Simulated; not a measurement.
**GeO (singlet): correlated methods under varied settings**

What do other methods and options give for GeO (singlet) at this geometry, and how long do they take?

Computed with an electronic-structure code, Gaussian basis. Level: the settings change from run to run.

15 further runs of the same task are left out: 4 that didn't finish, 11 set aside as unsound or not needed.

## Step 1: The system

The geometry is a PBE0/def2-TZVP stationary point (not a proven minimum) of the parent state, kept for this charge and spin. No spin-orbit coupling is included. The filled d shell of Ge may be among the frozen orbitals whatever the setting's name suggests; the logs give the count.

2 atoms, charge 0, spin multiplicity 1.

Atoms are counted from 1 here; the program's logs count them from 0.

Bond lengths: Ge1–O2 1.850 Å.

## Step 2: NEVPT4(SD)(6,6)/cc-pVDZ

The input, in.yaml:

```yaml
crystal:
  periodic: [false, false, false]
  atoms:
    - {symbol: Ge, position_ang: [0.000000, 0.000000, 0.000000]}
    - {symbol: O, position_ang: [0.000000, 0.000000, 1.850446]}
basis:
  gaussian: {orbitals: cc-pVDZ}
hamiltonian: {pseudopotentials: {relativity: scalar}}
correlation: {method: fic_nevpt4_sd, electrons: outside_noble_gas, active_space: {window: {electrons: 6, orbitals: 6}, states: [{multiplicity: 1, weights: [1, 0.5, 1]}, {multiplicity: 3, weights: [1]}], root: 1}}
```

Command:

```sh
> dft run in.yaml --threads 1 --pin off --events-out ev --progress --plain --max-ram 2393MiB
```

Standard output:

```text
Functional definition: HF
  name "HF"
  cite "Fock, Z. Phys. 61, 126 (1930) doi:10.1007/BF01340294"
  parent pbe
  exchange = exact_x
  correlation = 0
747 factors; integrals over basis functions are off by at most 1.7e-7 eV
mean field evaluation 1: about -58967.8909 eV, gradient 5.3e1 eV
mean field evaluation 2: about -58967.9441 eV, gradient 5.4e1 eV
mean field evaluation 4: about -58975.1727 eV, gradient 4.5e0 eV
mean field evaluation 8: about -58975.3035 eV, gradient 4.4e-1 eV
mean field evaluation 16: about -58975.3059 eV, gradient 1.9e-6 eV
mean field -58975.30585087 eV, -2167.3025151213 hartree, gradient 1.9e-6 eV, S^2 0.000000; 0 other end points of the search recorded, 0 dependent functions left out; unrestricted orbitals would lower it
reference -58975.30585087 eV, -2167.3025151213 hartree; 20, 20 occupied and 21, 21 virtual orbitals, 747 factors
state -58978.73236459 eV, -2167.4284371780 hartree
state -58975.30377945 eV, -2167.3024389983 hartree
state -58975.16140947 eV, -2167.2972069979 hartree
state -58978.73236459 eV, -2167.4284371780 hartree; corrected -58984.01614236 eV, -2167.6226124295 hartree
state -58975.30377945 eV, -2167.3024389983 hartree; corrected -58980.72033210 eV, -2167.5014936365 hartree
state -58975.16140947 eV, -2167.2972069979 hartree; corrected -58980.68629293 eV, -2167.5002427202 hartree
state -58976.11365439 eV, -2167.3322013534 hartree
state -58976.11365439 eV, -2167.3322013534 hartree; corrected -58981.46892695 eV, -2167.5290039899 hartree
Total energy: -58980.72033210 eV, -2167.5014936365 hartree
Relativity: scalar
```

Wall time 4.8 s (1 thread of Arm Neoverse V1, shared host).

From the report: 208 determinants; active occupations (of the averaged states) 1.96, 1.59, 1.57, 0.53, 0.30, 0.04.

## Step 3: BCCD(T) on UHF/cc-pVDZ

The input, in.yaml:

```yaml
crystal:
  periodic: [false, false, false]
  atoms:
    - {symbol: Ge, position_ang: [0.000000, 0.000000, 0.000000]}
    - {symbol: O, position_ang: [0.000000, 0.000000, 1.850446]}
basis:
  gaussian: {orbitals: cc-pVDZ}
magnetization: {spin_polarized: true, initial_magnetization: 0}
correlation: {method: bccd_t, electrons: all}
```

Launched as before.

Standard output, cut to the lines that bear on the results:

```text
Functional definition: HF
  name "HF"
  cite "Fock, Z. Phys. 61, 126 (1930) doi:10.1007/BF01340294"
  parent pbe
[...]
458 factors; integrals over basis functions are off by at most 6.7e-4 eV
[...]
mean field -58508.91385171 eV, -2150.1629252842 hartree, gradient 1.9e-6 eV, S^2 0.809103; 19 other end points of the search recorded, 0 dependent functions left out
determinant -58508.91385171 eV, -2150.1629252842 hartree, with singles and doubles -58517.02037925 eV, -2150.4608346763 hartree
determinant -58508.23126799 eV, -2150.1378407950 hartree, with singles and doubles -58517.06083538 eV, -2150.4623214118 hartree
determinant -58507.73137123 eV, -2150.1194699279 hartree, with singles and doubles -58514.34509340 eV, -2150.3625197350 hartree
determinant -58506.76267402 eV, -2150.0838709621 hartree, with singles and doubles -58513.70340260 eV, -2150.3389380329 hartree
determinant -58503.78547427 eV, -2149.9744608894 hartree, with singles and doubles -58510.37617070 eV, -2150.2166645158 hartree
determinant -58508.91385171 eV, -2150.1629252842 hartree, with singles and doubles -58517.09885102 eV, -2150.4637184608 hartree
determinant -58508.23126799 eV, -2150.1378407950 hartree, with singles and doubles -58517.05984370 eV, -2150.4622849683 hartree
reference -58508.91385171 eV, -2150.1629252842 hartree; 20, 20 occupied and 21, 21 virtual orbitals, 458 factors
second order -6.60189778 eV of doubles, -0.00000000 eV of singles
cycle   1  -6.75220303 eV  change     1.4e0 eV  update   2.7e-1
[...]
cycle  25  -8.01206343 eV  change   -6.1e-6 eV  update   5.8e-6
perturbative correction -0.78743246 eV, -0.0289376093 hartree
Total energy: -58517.71334760 eV, -2150.4863007936 hartree
```

Wall time 29 s (1 thread of Arm Neoverse V1, shared host).

From the report: ⟨S²⟩ of the determinant 0.809 (pure singlet: 0.00); correlation -8.7995 eV; largest double amplitude 0.10. The determinant is far from a pure spin state, so its energy mixes those of several spin states (harmless only where they are near-degenerate, as at dissociation).

## Step 4: BCCD(T)/def2-SVP

The input, in.yaml:

```yaml
crystal:
  periodic: [false, false, false]
  atoms:
    - {symbol: Ge, position_ang: [0.000000, 0.000000, 0.000000]}
    - {symbol: O, position_ang: [0.000000, 0.000000, 1.850446]}
basis:
  gaussian: {orbitals: def2-SVP}
magnetization: {spin_polarized: false}
hamiltonian: {xc: {name: B3LYP}}
correlation: {method: bccd_t, electrons: outside_noble_gas}
```

Same command.

Standard output, cut to the lines that bear on the results:

```text
Functional definition: B3LYP
  name "B3LYP"
  cite "Stephens, Devlin, Chabalowski & Frisch, J. Phys. Chem. 98, 11623 (1994) doi:10.1021/j100096a001"
  cite "Becke, Phys. Rev. A 38, 3098 (1988) doi:10.1103/PhysRevA.38.3098"
  cite "Lee, Yang & Parr, Phys. Rev. B 37, 785 (1988) doi:10.1103/PhysRevB.37.785"
  cite "Vosko, Wilk & Nusair, Can. J. Phys. 58, 1200 (1980) doi:10.1139/p80-159"
[...]
444 factors; integrals over basis functions are off by at most 8.0e-4 eV
[...]
mean field -58556.77548863 eV, -2151.9218079993 hartree, gradient 4.3e-7 eV, S^2 0.000000; 0 other end points of the search recorded, 0 dependent functions left out
15 core orbitals not correlated: weight in the atoms' cores, before any rotation towards them, 0.997 or more for the frozen orbitals, at most 0.002 for the correlated occupied ones
reference -58499.33474472 eV, -2149.8108995952 hartree; 5, 5 occupied and 26, 26 virtual orbitals, 444 factors
second order -9.73034381 eV of doubles, -0.46645561 eV of singles
cycle   1  -5.95022558 eV  change     4.2e0 eV  update   3.8e-1
[...]
cycle  12  -8.54964108 eV  change   -7.2e-6 eV  update   5.2e-6
perturbative correction -0.74630763 eV, -0.0274262997 hartree
Total energy: -58508.63069343 eV, -2150.1525194094 hartree
```

Run time: 1.4 s. Hardware: 1 thread of Arm Neoverse V1, shared host.

From the report: correlation -9.2959 eV; largest double amplitude 0.10.

## Step 5: CCSD(T) on UHF/cc-pVTZ

The input, in.yaml:

```yaml
crystal:
  periodic: [false, false, false]
  atoms:
    - {symbol: Ge, position_ang: [0.000000, 0.000000, 0.000000]}
    - {symbol: O, position_ang: [0.000000, 0.000000, 1.850446]}
basis:
  gaussian: {orbitals: cc-pVTZ}
magnetization: {spin_polarized: true, initial_magnetization: 0}
correlation: {method: ccsd_t, electrons: outside_noble_gas}
accuracy: high
```

The command is unchanged.

Standard output, cut to the lines that bear on the results:

```text
Functional definition: HF
  name "HF"
  cite "Fock, Z. Phys. 61, 126 (1930) doi:10.1007/BF01340294"
  parent pbe
[...]
970 factors; integrals over basis functions are off by at most 4.3e-9 eV
[...]
mean field -58511.54622128 eV, -2150.2596630815 hartree, gradient 1.8e-8 eV, S^2 0.811876; 20 other end points of the search recorded, 0 dependent functions left out
determinant -58511.54622128 eV, -2150.2596630815 hartree, with singles and doubles -58520.48188410 eV, -2150.5880426335 hartree
determinant -58510.95100892 eV, -2150.2377894307 hartree, with singles and doubles -58520.66207701 eV, -2150.5946646008 hartree
determinant -58510.43607399 eV, -2150.2188659213 hartree, with singles and doubles -58517.99170659 eV, -2150.4965302977 hartree
determinant -58509.48585117 eV, -2150.1839458766 hartree, with singles and doubles -58517.34515874 eV, -2150.4727701025 hartree
[...]
determinant -58504.99008017 eV, -2150.0187293398 hartree, with singles and doubles -58512.62133042 eV, -2150.2991726137 hartree
determinant -58511.54622128 eV, -2150.2596630815 hartree, with singles and doubles -58520.60315484 eV, -2150.5924992509 hartree
determinant -58510.95100892 eV, -2150.2377894307 hartree, with singles and doubles -58520.60524097 eV, -2150.5925759146 hartree
15 core orbitals not correlated: weight in the atoms' cores, before any rotation towards them, 0.998 or more for the frozen orbitals, at most 0.002 for the correlated occupied ones
reference -58510.95100892 eV, -2150.2377894307 hartree; 5, 5 occupied and 53, 53 virtual orbitals, 970 factors
second order -10.11254318 eV of doubles, -0.00000000 eV of singles
cycle   1  -9.65422917 eV  change    2.9e-6 eV  update   4.8e-6
[...]
cycle  16  -9.65422757 eV  change   -1.0e-9 eV  update   1.2e-9
perturbative correction -0.73758155 eV, -0.0271056221 hartree
Total energy: -58521.34281805 eV, -2150.6196813723 hartree
```

Wall time 45 s (1 thread of Arm Neoverse V1, shared host); peak memory 0.31 GiB.

From the report: ⟨S²⟩ of the determinant 0.000 (pure singlet: 0.00); correlation -10.3918 eV; T1 0.051; largest double amplitude 0.08.

## Step 6: BCCD(T) on UHF/def2-mTZVP

The input, in.yaml:

```yaml
crystal:
  periodic: [false, false, false]
  atoms:
    - {symbol: Ge, position_ang: [0.000000, 0.000000, 0.000000]}
    - {symbol: O, position_ang: [0.000000, 0.000000, 1.850446]}
basis:
  gaussian: {orbitals: def2-mTZVP}
magnetization: {spin_polarized: true, initial_magnetization: 0}
hamiltonian: {pseudopotentials: {relativity: none}}
correlation: {method: bccd_t, electrons: outside_noble_gas}
accuracy: high
output: {forces: true}
```

Launched as before.

Standard output, cut to the lines that bear on the results:

```text
Functional definition: HF
  name "HF"
  cite "Fock, Z. Phys. 61, 126 (1930) doi:10.1007/BF01340294"
  parent pbe
[...]
960 factors; integrals over basis functions are off by at most 4.6e-9 eV
[...]
mean field -58510.44867489 eV, -2150.2193289955 hartree, gradient 2.8e-8 eV, S^2 0.804929; 20 other end points of the search recorded, 0 dependent functions left out
determinant -58510.44867489 eV, -2150.2193289955 hartree, with singles and doubles -58518.30187391 eV, -2150.5079287366 hartree
determinant -58509.87764025 eV, -2150.1983438595 hartree, with singles and doubles -58518.45697863 eV, -2150.5136287300 hartree
determinant -58509.31211176 eV, -2150.1775610711 hartree, with singles and doubles -58515.68272301 eV, -2150.4116767164 hartree
determinant -58508.32211240 eV, -2150.1411792656 hartree, with singles and doubles -58515.03844436 eV, -2150.3879999125 hartree
[...]
determinant -58509.87764025 eV, -2150.1983438595 hartree, with singles and doubles -58518.44407788 eV, -2150.5131546362 hartree
15 core orbitals not correlated: weight in the atoms' cores, before any rotation towards them, 0.996 or more for the frozen orbitals, at most 0.006 for the correlated occupied ones
reference -58510.44867489 eV, -2150.2193289955 hartree; 5, 5 occupied and 40, 40 virtual orbitals, 960 factors
second order -6.42403916 eV of doubles, -0.00000000 eV of singles
cycle   1  -6.56419051 eV  change     1.4e0 eV  update   2.8e-1
[...]
cycle  36  -7.86864379 eV  change   6.0e-10 eV  update  7.6e-10
perturbative correction -0.78349711 eV, -0.0287929879 hartree
[...]
Total energy: -58519.10081579 eV, -2150.5372893092 hartree
Atom 0 at     0.000000     0.000000     0.000000 Å, force    -0.000000    -0.000000     5.043746 eV/Å
Atom 1 at     0.000000     0.000000     1.850446 Å, force     0.000000     0.000000    -5.043746 eV/Å
Dipole moment:    -0.000000     0.000000    -0.773568 e Å
```

It took 46 s on 1 thread of Arm Neoverse V1, shared host; peak memory 0.39 GiB.

From the report: ⟨S²⟩ of the determinant 0.805 (pure singlet: 0.00); correlation -8.6521 eV; largest double amplitude 0.09. The determinant is far from a pure spin state, so its energy mixes those of several spin states (harmless only where they are near-degenerate, as at dissociation).

## Step 7: The runs in one table

```tsv
level	correlated	functions	energy (eV)	time
NEVPT4(SD)(6,6)/cc-pVDZ (excited root 1 of an average, relativity set)	outside noble gas	41	-58980.7203	4.8 s
BCCD(T) on UHF/cc-pVDZ	all	41	-58517.7133	29 s
BCCD(T)/def2-SVP (on B3LYP orbitals)	outside noble gas	46	-58508.6307	1.4 s
CCSD(T) on UHF/cc-pVTZ	outside noble gas	73	-58521.3428	45 s
BCCD(T) on UHF/def2-mTZVP	outside noble gas	60	-58519.1008	46 s
```

## Step 8: Outcome

| quantity | value |
| --- | --- |
| runs | 5 |
| quickest | BCCD(T)/def2-SVP (on B3LYP orbitals), 1.4 s |
| slowest | BCCD(T) on UHF/def2-mTZVP, 46 s |

In words: Total energies in different bases, with other cores or another treatment of relativity can't be set against each other. BCCD(T) on UHF/def2-mTZVP took 32 times as long as BCCD(T)/def2-SVP (on B3LYP orbitals); the jobs differ in more than the method.
